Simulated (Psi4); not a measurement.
# I2 (iodine) at B2PLYP/def2-TZVP (density fitting, core potential, density fitting for correlation, sweep point 3)

What is the energy change on altering one bond length of I2 (iodine) at B2PLYP/def2-TZVP (density fitting, core potential, density fitting for correlation, sweep point 3)? 

Program for the calculation: Psi4 1.11.

**Experimental background.**

Time-resolved x-ray scattering from vapour at about 373 K and 50 Torr, pumped at 520 nm, gives an I–I separation of $2.3 \pm 0.4$ Å at the start of dissociation, against a known value quoted as 2.666 Å [1]. For the excited B state the same experiment gives an equilibrium separation of $3.7 \pm 0.1$ Å, in line with the range of about 3.6–3.8 Å expected for the vibrational levels involved [1]. This is not the potential minimum, which lies near 3.0 Å. The B-state beat appears at an angular frequency of $11.6 \pm 1.1$ rad/ps [1], or roughly 60 cm$^{-1}$, about half the harmonic wavenumber of that state.

Emission bands from a discharge have a mean spacing of 210 cm$^{-1}$, matching an earlier ground-state vibrational interval [2]. This is an anharmonic spacing, not the harmonic wavenumber; anharmonicity puts even the fundamental about 1 cm$^{-1}$ below the harmonic value.

Two B–X lines, measured against a frequency comb and corrected for pressure and power shifts, have $a_1$ hyperfine components at $576\,280\,542\,700.5$ kHz for P(34) 39-0 and $576\,292\,529\,065.3$ kHz for R(36) 39-0, each known to about 5 kHz [4]. Because they end on $v'=39$, they lie roughly 0.4 eV above the energy between the two potential minima.

Hyperfine fits give the iodine quadrupole coupling as a difference, $\Delta eQq$, B state minus X state:

- R(37) 16-1: $1935.034 \pm 0.002$ MHz [3]
- P(33) 16-1: $1935.059 \pm 0.003$ MHz [3]
- R(101) 17-1: $1933.277 \pm 0.002$ MHz [3]
- P(131) 18-1: $1931.596 \pm 0.003$ MHz [3]
- P(34) 39-0: $1898.753 \pm 0.003$ MHz [4]
- R(36) 39-0: $1898.719 \pm 0.004$ MHz [4]

These belong to different rovibrational levels, so their spread is not experimental scatter. The corresponding difference in the scalar spin–spin constant is $-9.1 \pm 0.2$ kHz for P(34) 39-0 [4].

Sources

[1] "Characterizing dissociative motion in time-resolved x-ray scattering from gas-phase diatomic molecules" (2019, arXiv:1902.01972)
[2] "Description and Analysis of the First Spectrum of Iodine" (1959, doi:10.6028/Jres.063A.001)
[3] "Absolute frequency measurements and hyperfine structures of the molecular iodine transitions at 578 nm" (2016, arXiv:1603.07416)
[4] "Measurement of transition frequencies and hyperfine constants of molecular iodine at 520.2 nm" (2024, arXiv:2409.16522)

The runs below aren't set against these values.

**1. Starting point**

The species is I2 (2 atoms), meant as a singlet with charge 0. SMILES: `II`. The coordinates come from a PBE0-D4/def2-TZVP relaxation.

Bond lengths: I1–I2 2.656 Å.

**2. The energy at B2PLYP/def2-TZVP (density fitting, core potential, density fitting for correlation, sweep point 3)**

File calc.in:

```
memory 1600 MB

molecule {
  0 1
  I      0.000000     0.000000     0.004660
  I      0.000000     0.000000     2.660350
  symmetry c1
}

set basis def2-TZVP
set puream true
set scf_type df
set dft_radial_points 99
set dft_spherical_points 590
set num_frozen_docc 8

E, wfn = energy('b2plyp', return_wfn=True)
```

Launch:

```console
$ psi4 calc.in calc.out -n 1
```

calc.out (excerpt; [...] marks lines left out):

```text
[...]
    !!!  WARNING: ECP capability is in beta. Please check occupations closely.  !!!
[...]
  Running in c1 symmetry.
[...]
  Nuclear repulsion =  124.538540518189222
[...]
  Multiplicity = 1
[...]
  Nalpha       = 25
  Nbeta        = 25
[...]
    Number of basis functions: 100
[...]
   @DF-RKS iter   1:  -594.54705234596668   -4.88731e+00   8.38403e-03 DIIS/ADIIS
[...]
   @DF-RKS iter   6:  -594.79239643086225   -4.82598e-07   6.77005e-07 DIIS
[...]
    Orbital Energies [Eh]
    ---------------------
    Doubly Occupied:
       1A     -7.243969     2A     -7.243954     3A     -5.200254
       4A     -5.200034     5A     -5.185514     6A     -5.185514
       7A     -5.185492     8A     -5.185492     9A     -2.104536
      10A     -2.099235    11A     -2.097519    12A     -2.097519
      13A     -2.095905    14A     -2.095905    15A     -2.083114
      16A     -2.083114    17A     -2.082990    18A     -2.082990
      19A     -0.844209    20A     -0.741426    21A     -0.417901
      22A     -0.372752    23A     -0.372752    24A     -0.301613
      25A     -0.301613
[...]
  @DF-RKS Final Energy:  -594.79239643086225
   => Energetics <=
    Nuclear Repulsion Energy =            124.5385405181892224
    One-Electron Energy =               -1283.8059452730860812
    Two-Electron Energy =                 585.8438421267931062
    DFT Exchange-Correlation Energy =     -21.3688338027584095
    Empirical Dispersion Energy =           0.0000000000000000
    VV10 Nonlocal Energy =                  0.0000000000000000
    Total Energy =                       -594.7923964308622544
[...]
 Multipole Moments:
 ------------------------------------------------------------------------------------
     Multipole            Electronic (a.u.)      Nuclear  (a.u.)        Total (a.u.)
 ------------------------------------------------------------------------------------
 L = 1.  Multiply by 2.5417464519 to convert [e a0] to [Debye]
 Dipole X            :         -0.0000000            0.0000000           -0.0000000
 Dipole Y            :         -0.0000000            0.0000000           -0.0000000
 Dipole Z            :         -0.0000000            0.0000000           -0.0000000
 Magnitude           :                                                    0.0000000
[...]
```

Run time: 5.1 s. Hardware: 1 thread of Intel Xeon Platinum 8375C at 2.90GHz (Ice Lake), shared host; peak memory 0.47 GiB.

**3. The distorted shape at the same level**

File job.dat:

```
memory 1600 MB

molecule {
  I      0.000000     0.000000    -1.323150
  I      0.000000     0.000000     2.660350
  units angstrom
  symmetry c1
}

set puream true
set scf_type df
set dft_radial_points 99
set dft_spherical_points 590
set num_frozen_docc 8

e, wfn = energy('b2plyp/def2-TZVP', return_wfn=True)
```

Launch:

```console
$ psi4 -i job.dat -o job.out -n 1
```

job.out (excerpt; [...] marks lines left out):

```text
[...]
    !!!  WARNING: ECP capability is in beta. Please check occupations closely.  !!!
[...]
  Running in c1 symmetry.
[...]
  Nuclear repulsion =   83.026423162733778
[...]
  Multiplicity = 1
[...]
  Nalpha       = 25
  Nbeta        = 25
[...]
    Number of basis functions: 100
[...]
   @DF-RKS iter   1:  -594.43441391021156   -5.25088e+00   8.66625e-03 ADIIS/DIIS
[...]
   @DF-RKS iter   7:  -594.70249757315628   -2.17534e-08   3.16382e-07 DIIS
[...]
    Orbital Energies [Eh]
    ---------------------
    Doubly Occupied:
       1A     -7.253569     2A     -7.253567     3A     -5.211013
       4A     -5.211012     5A     -5.194160     6A     -5.194160
       7A     -5.194160     8A     -5.194160     9A     -2.111604
      10A     -2.111431    11A     -2.106375    12A     -2.106375
      13A     -2.106318    14A     -2.106318    15A     -2.090854
      16A     -2.090854    17A     -2.090853    18A     -2.090852
      19A     -0.787338    20A     -0.777437    21A     -0.341610
      22A     -0.341610    23A     -0.334441    24A     -0.333027
      25A     -0.333027
[...]
  @DF-RKS Final Energy:  -594.70249757315628
   => Energetics <=
    Nuclear Repulsion Energy =             83.0264231627337779
    One-Electron Energy =               -1200.5169989873011218
    Two-Electron Energy =                 544.1001807028510484
    DFT Exchange-Correlation Energy =     -21.3121024514400972
    Empirical Dispersion Energy =           0.0000000000000000
    VV10 Nonlocal Energy =                  0.0000000000000000
    Total Energy =                       -594.7024975731562790
[...]
 Multipole Moments:
 ------------------------------------------------------------------------------------
     Multipole            Electronic (a.u.)      Nuclear  (a.u.)        Total (a.u.)
 ------------------------------------------------------------------------------------
 L = 1.  Multiply by 2.5417464519 to convert [e a0] to [Debye]
 Dipole X            :          0.0000000            0.0000000            0.0000000
 Dipole Y            :         -0.0000000            0.0000000           -0.0000000
 Dipole Z            :          0.0000002            0.0000000            0.0000002
 Magnitude           :                                                    0.0000002
[...]
```

Run time: 4.8 s. Hardware: 1 thread of Intel Xeon Platinum 8375C at 2.90GHz (Ice Lake), shared host; peak memory 0.45 GiB.

**4. Summary of results**

At B2PLYP/def2-TZVP (density fitting, core potential, density fitting for correlation, sweep point 3), 8 core orbitals frozen:

```
                                                         quantity          value
                                        first shape: total energy  -595.09863 Eh
                   first shape: HOMO energy (SCF part's orbitals)       -8.21 eV
                   first shape: LUMO energy (SCF part's orbitals)       -2.41 eV
                 first shape: HOMO–LUMO gap (SCF part's orbitals)        5.80 eV
                                    distorted shape: total energy  -595.02031 Eh
               distorted shape: HOMO energy (SCF part's orbitals)       -9.06 eV
               distorted shape: LUMO energy (SCF part's orbitals)       -5.74 eV
             distorted shape: HOMO–LUMO gap (SCF part's orbitals)        3.32 eV
energy change with the I1–I2 bond stretched from 2.656 to 3.984 Å       2.131 eV
```

With the I1–I2 bond stretched from 2.656 to 3.984 Å the energy rises by 2.13 eV (49 kcal/mol). The first shape isn't relaxed at this level, so the change isn't measured from a minimum. A restricted reference can't describe the breaking bond well at this length.
